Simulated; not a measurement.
**BeHBr (singlet): PBE, r2SCAN, PBE0, B3LYP, wB97M-V, B2PLYP over vertical spin and charge gaps and displaced geometries, cc-pVDZ**

How well do these functionals follow the top wave-function level for BeHBr (singlet) over vertical spin and charge gaps and displaced geometries?

Program: an electronic-structure code, Gaussian basis. Level of theory: cc-pVDZ, all electrons in the functionals, frozen cores in the correlation of double hybrids and RPA. These are calculated values, not measurements.

The runs, in order: PBE, r2SCAN, PBE0, B3LYP, wB97M-V, B2PLYP, at charge 0, singlet; charge 0, triplet; charge 1, doublet; displaced geometry v1; displaced geometry v2.

32 further runs of the same task are left out: 12 for a known fault of the program, 1 for a mislabelled method, 9 that didn't finish, 10 set aside as unsound or not needed.

**1. The geometry**

The geometry is a PBE0/def2-TZVP stationary point (not a proven minimum). No spin-orbit coupling is included. The filled d shell of Br may be among the frozen orbitals whatever the setting's name suggests; the logs give the count.

3 atoms, charge 0, spin multiplicity 1.

Atoms are counted from 1 here; the program's logs count them from 0.

Bond lengths: Br1–Be2 1.957 Å, Be2–H3 1.331 Å. Angles: Br1–Be2–H3 180.0°.

Coordinates:

```
Br    0.0000    0.0000    1.7484
Be    0.0000    0.0000   -0.2088
H     0.0000    0.0000   -1.5396
```

No dispersion term is added; wB97M-V holds VV10 nonlocal correlation. B3LYP takes the VWN-RPA correlation.

The geometry shown and the zero of energy belong to the point charge 0, singlet. The yardstick, RCCSDT(Q), and other wave-function levels (R restricted, U unrestricted, valence and pair active spaces) come from earlier runs.

**2. PBE, charge 0, singlet**

The input, in.yaml:

```yaml
crystal:
  periodic: [false, false, false]
  atoms:
    - {symbol: Br, position_ang: [0.000000, 0.000000, 1.748400]}
    - {symbol: Be, position_ang: [0.000000, 0.000000, -0.208800]}
    - {symbol: H, position_ang: [0.000000, 0.000000, -1.539600]}
basis:
  gaussian: {orbitals: cc-pVDZ}
hamiltonian: {xc: {name: PBE}}
output: {orbitals: {seedname: orbitals}}
```

Command:

```console
$ dft run in.yaml --threads 1 --pin off --events-out ev --progress --plain --max-ram 2393MiB
```

What it wrote:

```text
Functional definition: PBE
  name "PBE"
  cite "Perdew, Burke & Ernzerhof, Phys. Rev. Lett. 77, 3865 (1996) doi:10.1103/PhysRevLett.77.3865"
  parent pbe
  parameter kappa = 0.804
  parameter beta = 0.06672455060314922
  exchange = pbe_x(kappa = kappa, mu = beta*pi^2/3)
  correlation = pbe_c(beta = beta)
556 factors; their error is unknown
mean field evaluation 1: about -70452.3728 eV, gradient 1.2e1 eV
mean field evaluation 2: about -70452.7008 eV, gradient 8.1e0 eV
mean field evaluation 4: about -70452.9333 eV, gradient 7.1e-1 eV
mean field evaluation 8: about -70452.9143 eV, gradient 1.9e-3 eV
mean field -70452.91430723 eV, -2589.0968460903 hartree, gradient 1.0e-5 eV, S^2 0.000000; 0 other end points of the search recorded, 0 dependent functions left out
reference -70452.91433930 eV, -2589.0968472688 hartree; 20, 20 occupied and 26, 26 virtual orbitals, 556 factors
Total energy: -70452.91433930 eV, -2589.0968472688 hartree
```

It took 0.54 s on 1 thread of Arm Neoverse V2, shared host.

**3. PBE, charge 0, triplet**

Changes to in.yaml since step 2:

```diff
@@ -8,2 +8,3 @@
   gaussian: {orbitals: cc-pVDZ}
+magnetization: {spin_polarized: true, initial_magnetization: 2}
 hamiltonian: {xc: {name: PBE}}
```

Same command.

What it wrote, shortened:

```text
Functional definition: PBE
  name "PBE"
  cite "Perdew, Burke & Ernzerhof, Phys. Rev. Lett. 77, 3865 (1996) doi:10.1103/PhysRevLett.77.3865"
  parent pbe
[...]
556 factors; their error is unknown
[...]
mean field -70446.90661451 eV, -2588.8760674551 hartree, gradient 9.8e-6 eV, S^2 2.002076; 15 other end points of the search recorded, 0 dependent functions left out
reference -70446.90664948 eV, -2588.8760687400 hartree; 21, 19 occupied and 25, 27 virtual orbitals, 556 factors
Total energy: -70446.90664948 eV, -2588.8760687400 hartree
```

Wall time 11 s (1 thread of Arm Neoverse V2, shared host).

From the report: ⟨S²⟩ of the determinant 2.002 (pure triplet: 2.00).

From charge 0, singlet: +579.7 kJ/mol.

**4. PBE, charge 1, doublet**

Changes to in.yaml since step 3:

```diff
@@ -8,3 +8,4 @@
   gaussian: {orbitals: cc-pVDZ}
-magnetization: {spin_polarized: true, initial_magnetization: 2}
+total_charge: 1
+magnetization: {spin_polarized: true, initial_magnetization: 1}
 hamiltonian: {xc: {name: PBE}}
```

Same command.

What it wrote, shortened:

```text
Functional definition: PBE
  name "PBE"
  cite "Perdew, Burke & Ernzerhof, Phys. Rev. Lett. 77, 3865 (1996) doi:10.1103/PhysRevLett.77.3865"
  parent pbe
[...]
556 factors; their error is unknown
[...]
mean field -70441.61115032 eV, -2588.6814627355 hartree, gradient 2.2e-5 eV, S^2 0.752901; 9 other end points of the search recorded, 0 dependent functions left out
reference -70441.61118326 eV, -2588.6814639459 hartree; 20, 19 occupied and 26, 27 virtual orbitals, 556 factors
Total energy: -70441.61118326 eV, -2588.6814639459 hartree
```

It took 5.5 s on 1 thread of Arm Neoverse V2, shared host.

From the report: ⟨S²⟩ of the determinant 0.753 (pure doublet: 0.75).

From charge 0, singlet: +1090.6 kJ/mol.

**5. PBE, displaced geometry v1**

The input, in.yaml:

```yaml
crystal:
  periodic: [false, false, false]
  atoms:
    - {symbol: Br, position_ang: [-0.015433, -0.009008, 1.770040]}
    - {symbol: Be, position_ang: [-0.016266, -0.025151, -0.198313]}
    - {symbol: H, position_ang: [0.031698, 0.034159, -1.571727]}
basis:
  gaussian: {orbitals: cc-pVDZ}
hamiltonian: {xc: {name: PBE}}
output: {orbitals: {seedname: orbitals}}
```

Same command.

What it wrote, shortened:

```text
Functional definition: PBE
  name "PBE"
  cite "Perdew, Burke & Ernzerhof, Phys. Rev. Lett. 77, 3865 (1996) doi:10.1103/PhysRevLett.77.3865"
  parent pbe
[...]
556 factors; their error is unknown
[...]
mean field -70452.90480439 eV, -2589.0964968674 hartree, gradient 5.0e-5 eV, S^2 0.000000; 0 other end points of the search recorded, 0 dependent functions left out
reference -70452.90483637 eV, -2589.0964980425 hartree; 20, 20 occupied and 26, 26 virtual orbitals, 556 factors
Total energy: -70452.90483637 eV, -2589.0964980425 hartree
```

It took 0.51 s on 1 thread of Arm Neoverse V2, shared host.

From charge 0, singlet: +0.9 kJ/mol.

**6. PBE, displaced geometry v2**

The input, in.yaml:

```yaml
crystal:
  periodic: [false, false, false]
  atoms:
    - {symbol: Br, position_ang: [0.084376, 0.005225, 1.743398]}
    - {symbol: Be, position_ang: [-0.080498, 0.013599, -0.202209]}
    - {symbol: H, position_ang: [-0.003878, -0.018825, -1.541189]}
basis:
  gaussian: {orbitals: cc-pVDZ}
hamiltonian: {xc: {name: PBE}}
output: {orbitals: {seedname: orbitals}}
```

Same command.

What it wrote, shortened:

```text
Functional definition: PBE
  name "PBE"
  cite "Perdew, Burke & Ernzerhof, Phys. Rev. Lett. 77, 3865 (1996) doi:10.1103/PhysRevLett.77.3865"
  parent pbe
[...]
556 factors; their error is unknown
[...]
mean field -70452.90113291 eV, -2589.0963619427 hartree, gradient 6.2e-5 eV, S^2 0.000000; 0 other end points of the search recorded, 0 dependent functions left out
reference -70452.90116515 eV, -2589.0963631278 hartree; 20, 20 occupied and 26, 26 virtual orbitals, 556 factors
Total energy: -70452.90116515 eV, -2589.0963631278 hartree
```

It took 0.51 s on 1 thread of Arm Neoverse V2, shared host.

From charge 0, singlet: +1.3 kJ/mol.

**7. r2SCAN, charge 0, singlet**

The input, in.yaml:

```yaml
crystal:
  periodic: [false, false, false]
  atoms:
    - {symbol: Br, position_ang: [0.000000, 0.000000, 1.748400]}
    - {symbol: Be, position_ang: [0.000000, 0.000000, -0.208800]}
    - {symbol: H, position_ang: [0.000000, 0.000000, -1.539600]}
basis:
  gaussian: {orbitals: cc-pVDZ}
hamiltonian: {xc: {name: r2SCAN}}
```

Same command.

What it wrote, shortened:

```text
Functional definition: r2SCAN
  name "r2SCAN"
  cite "Furness, Kaplan, Ning, Perdew & Sun, J. Phys. Chem. Lett. 11, 8208 (2020) doi:10.1021/acs.jpclett.0c02405"
  cite "Furness, Kaplan, Ning, Perdew & Sun, J. Phys. Chem. Lett. 11, 9248 (2020) doi:10.1021/acs.jpclett.0c03077"
  parent r2scan
[...]
556 factors; their error is unknown
[...]
mean field -70463.80755486 eV, -2589.4971655567 hartree, gradient 1.2e-5 eV, S^2 0.000000; 0 other end points of the search recorded, 0 dependent functions left out
reference -70463.80756463 eV, -2589.4971659159 hartree; 20, 20 occupied and 26, 26 virtual orbitals, 556 factors
Total energy: -70463.80756463 eV, -2589.4971659159 hartree
```

Wall time 1.4 s (1 thread of Arm Neoverse V2, shared host).

**8. r2SCAN, charge 0, triplet**

Changes to in.yaml since step 7:

```diff
@@ -8,2 +8,3 @@
   gaussian: {orbitals: cc-pVDZ}
+magnetization: {spin_polarized: true, initial_magnetization: 2}
 hamiltonian: {xc: {name: r2SCAN}}
```

The command is unchanged.

What it wrote, shortened:

```text
Functional definition: r2SCAN
  name "r2SCAN"
  cite "Furness, Kaplan, Ning, Perdew & Sun, J. Phys. Chem. Lett. 11, 8208 (2020) doi:10.1021/acs.jpclett.0c02405"
  cite "Furness, Kaplan, Ning, Perdew & Sun, J. Phys. Chem. Lett. 11, 9248 (2020) doi:10.1021/acs.jpclett.0c03077"
  parent r2scan
[...]
556 factors; their error is unknown
[...]
mean field -70457.57852885 eV, -2589.2682530733 hartree, gradient 4.9e-6 eV, S^2 2.004164; 15 other end points of the search recorded, 0 dependent functions left out
reference -70457.57854190 eV, -2589.2682535529 hartree; 21, 19 occupied and 25, 27 virtual orbitals, 556 factors
Total energy: -70457.57854190 eV, -2589.2682535529 hartree
```

Wall time 26 s (1 thread of Arm Neoverse V2, shared host).

From the report: ⟨S²⟩ of the determinant 2.004 (pure triplet: 2.00).

From charge 0, singlet: +601.0 kJ/mol.

**9. r2SCAN, charge 1, doublet**

Changes to in.yaml since step 8:

```diff
@@ -8,3 +8,4 @@
   gaussian: {orbitals: cc-pVDZ}
-magnetization: {spin_polarized: true, initial_magnetization: 2}
+total_charge: 1
+magnetization: {spin_polarized: true, initial_magnetization: 1}
 hamiltonian: {xc: {name: r2SCAN}}
```

Same command.

What it wrote, shortened:

```text
Functional definition: r2SCAN
  name "r2SCAN"
  cite "Furness, Kaplan, Ning, Perdew & Sun, J. Phys. Chem. Lett. 11, 8208 (2020) doi:10.1021/acs.jpclett.0c02405"
  cite "Furness, Kaplan, Ning, Perdew & Sun, J. Phys. Chem. Lett. 11, 9248 (2020) doi:10.1021/acs.jpclett.0c03077"
  parent r2scan
[...]
556 factors; their error is unknown
[...]
mean field -70452.29057887 eV, -2589.0739244959 hartree, gradient 2.2e-5 eV, S^2 0.756760; 7 other end points of the search recorded, 0 dependent functions left out
reference -70452.29059000 eV, -2589.0739249049 hartree; 20, 19 occupied and 26, 27 virtual orbitals, 556 factors
Total energy: -70452.29059000 eV, -2589.0739249049 hartree
```

Run time: 12 s. Hardware: 1 thread of Arm Neoverse V2, shared host.

From the report: ⟨S²⟩ of the determinant 0.757 (pure doublet: 0.75).

From charge 0, singlet: +1111.2 kJ/mol.

**10. r2SCAN, displaced geometry v1**

The input, in.yaml:

```yaml
crystal:
  periodic: [false, false, false]
  atoms:
    - {symbol: Br, position_ang: [-0.015433, -0.009008, 1.770040]}
    - {symbol: Be, position_ang: [-0.016266, -0.025151, -0.198313]}
    - {symbol: H, position_ang: [0.031698, 0.034159, -1.571727]}
basis:
  gaussian: {orbitals: cc-pVDZ}
hamiltonian: {xc: {name: r2SCAN}}
output: {forces: true}
```

Same command.

What it wrote, shortened:

```text
Functional definition: r2SCAN
  name "r2SCAN"
  cite "Furness, Kaplan, Ning, Perdew & Sun, J. Phys. Chem. Lett. 11, 8208 (2020) doi:10.1021/acs.jpclett.0c02405"
  cite "Furness, Kaplan, Ning, Perdew & Sun, J. Phys. Chem. Lett. 11, 9248 (2020) doi:10.1021/acs.jpclett.0c03077"
  parent r2scan
[...]
556 factors; their error is unknown
[...]
reference -70463.79235867 eV, -2589.4966071074 hartree; 20, 20 occupied and 26, 26 virtual orbitals, 556 factors
Total energy: -70463.79235867 eV, -2589.4966071074 hartree
Atom 0 at    -0.015433    -0.009008     1.770040 Å, force    -0.023200    -0.034717    -0.130294 eV/Å
Atom 1 at    -0.016266    -0.025151    -0.198313 Å, force     0.076550     0.107891    -0.447487 eV/Å
Atom 2 at     0.031698     0.034159    -1.571727 Å, force    -0.053349    -0.073175     0.577781 eV/Å
Dipole moment:    -0.015940    -0.023510    -0.044440 e Å
```

Wall time 1.6 s (1 thread of Arm Neoverse V2, shared host).

From charge 0, singlet: +1.5 kJ/mol.

**11. r2SCAN, displaced geometry v2**

The input, in.yaml:

```yaml
crystal:
  periodic: [false, false, false]
  atoms:
    - {symbol: Br, position_ang: [0.084376, 0.005225, 1.743398]}
    - {symbol: Be, position_ang: [-0.080498, 0.013599, -0.202209]}
    - {symbol: H, position_ang: [-0.003878, -0.018825, -1.541189]}
basis:
  gaussian: {orbitals: cc-pVDZ}
hamiltonian: {xc: {name: r2SCAN}}
output: {forces: true}
```

Launched as before.

What it wrote, shortened:

```text
Functional definition: r2SCAN
  name "r2SCAN"
  cite "Furness, Kaplan, Ning, Perdew & Sun, J. Phys. Chem. Lett. 11, 8208 (2020) doi:10.1021/acs.jpclett.0c02405"
  cite "Furness, Kaplan, Ning, Perdew & Sun, J. Phys. Chem. Lett. 11, 9248 (2020) doi:10.1021/acs.jpclett.0c03077"
  parent r2scan
[...]
556 factors; their error is unknown
[...]
reference -70463.79321351 eV, -2589.4966385222 hartree; 20, 20 occupied and 26, 26 virtual orbitals, 556 factors
Total energy: -70463.79321351 eV, -2589.4966385222 hartree
Atom 0 at     0.084376     0.005225     1.743398 Å, force    -0.083626     0.018546     0.137282 eV/Å
Atom 1 at    -0.080498     0.013599    -0.202209 Å, force     0.227585    -0.048698    -0.234135 eV/Å
Atom 2 at    -0.003878    -0.018825    -1.541189 Å, force    -0.143958     0.030152     0.096853 eV/Å
Dipole moment:    -0.066464     0.012847    -0.039682 e Å
```

Wall time 1.6 s (1 thread of Arm Neoverse V2, shared host).

From charge 0, singlet: +1.4 kJ/mol.

**12. PBE0, charge 0, singlet**

The input, in.yaml:

```yaml
crystal:
  periodic: [false, false, false]
  atoms:
    - {symbol: Br, position_ang: [0.000000, 0.000000, 1.748400]}
    - {symbol: Be, position_ang: [0.000000, 0.000000, -0.208800]}
    - {symbol: H, position_ang: [0.000000, 0.000000, -1.539600]}
basis:
  gaussian: {orbitals: cc-pVDZ}
hamiltonian: {xc: {name: PBE0}}
output: {orbitals: {seedname: orbitals}}
```

The command is unchanged.

What it wrote, shortened:

```text
Functional definition: PBE0
  name "PBE0"
  cite "Adamo & Barone, J. Chem. Phys. 110, 6158 (1999) doi:10.1063/1.478522"
  cite "Perdew, Burke & Ernzerhof, Phys. Rev. Lett. 77, 3865 (1996) doi:10.1103/PhysRevLett.77.3865"
  parent pbe
[...]
489 factors; integrals over basis functions are off by at most 7.8e-4 eV
[...]
mean field -70455.63990639 eV, -2589.1970100120 hartree, gradient 1.1e-5 eV, S^2 0.000000; 0 other end points of the search recorded, 0 dependent functions left out
reference -70455.63993034 eV, -2589.1970108921 hartree; 20, 20 occupied and 26, 26 virtual orbitals, 489 factors
Total energy: -70455.63993034 eV, -2589.1970108921 hartree
```

It took 0.93 s on 1 thread of Arm Neoverse V2, shared host.

Orbitals, density, ELF and potential are computed afterwards from the orbital file.

Frontier orbitals at PBE0/cc-pVDZ, with the share of their density that lies nearest to each atom:

| orbital | energy (eV) | lies on |
| --- | --- | --- |
| HOMO-1 | -8.92 | Br1 91 %; Be2 8 % |
| HOMO | -8.92 | Br1 91 %; Be2 8 % |
| LUMO | -0.57 | Be2 62 %; H3 24 %; Br1 14 % |

ELF in a plane through or near 3 of the atoms.

Values, 10 rows by 14 columns:
```
0.00 0.00 0.00 0.00 0.00 0.00 0.00 0.00 0.01 0.02 0.02 0.00 0.00 0.00
0.00 0.00 0.00 0.01 0.11 0.19 0.04 0.06 0.22 0.33 0.36 0.18 0.02 0.00
0.00 0.00 0.01 0.28 0.79 0.76 0.14 0.20 0.49 0.61 0.68 0.47 0.13 0.00
0.00 0.00 0.23 0.96 1.00 0.99 0.41 0.42 0.77 0.78 0.83 0.76 0.33 0.01
0.00 0.00 0.64 1.00 1.00 1.00 0.14 0.21 0.81 0.24 0.24 0.80 0.48 0.03
0.00 0.00 0.71 1.00 1.00 0.99 0.50 0.32 0.77 0.55 0.55 0.76 0.50 0.03
0.00 0.00 0.46 0.99 1.00 1.00 0.28 0.35 0.82 0.47 0.54 0.81 0.41 0.02
0.00 0.00 0.06 0.74 0.99 0.95 0.28 0.32 0.65 0.76 0.81 0.64 0.23 0.01
0.00 0.00 0.00 0.12 0.56 0.58 0.10 0.15 0.40 0.52 0.58 0.37 0.08 0.00
0.00 0.00 0.00 0.00 0.01 0.02 0.01 0.01 0.07 0.13 0.13 0.04 0.00 0.00
```
The map spans 8.7 Å across and 5.2 Å up, centred on the molecule. Atoms in the plane (x, y in Å): Br1 (1.7, 0.0), Be2 (-0.2, 0.0), H3 (-1.5, 0.0).

log10 of the density (e/Å³) in the same plane.

Ten even steps from ' ' (-4.0) to '@' (2.1):
```
                  ..................::::......          
              ............::::::::::::::::::::....      
          ......::::::::::::::----------------::::      
        ....::::::--------------============----::..    
        ....::::--------------================--::....  
      ....::::----================++++++++++====--::..  
      ..::::--====++++========++++++******++++==--::..  
      ..::--====++++++++++++++++************++++==--::..
      ::::--==++++****++****++******##%%##****++==--::..
    ..::::--==++********##%%********%%@@%%****++==--::..
    ..::::--==++********##%%********%%@@%%****++==--::..
      ::::--==++++****++****++******##%%##****++==--::..
      ..::--====++++++++++++++++************++++==--::..
      ..::::--====++++========++++++******++++==--::..  
      ....::::----================++++++++++====--::..  
        ....::::--------------==============----::....  
        ....::::::--------------============----::..    
          ......::::::::::::::----------------::::      
              ..............::::::::::::::::::....      
                  ............................          
```
The map spans 8.7 Å across and 5.2 Å up, centred on the molecule. Atoms in the plane (x, y in Å): Br1 (1.7, 0.0), Be2 (-0.2, 0.0), H3 (-1.5, 0.0).

On the surface of density 0.002 e/bohr³ the electrostatic potential runs from -0.26 to 1.91 V.

(Part 1 of 3 ends here.)
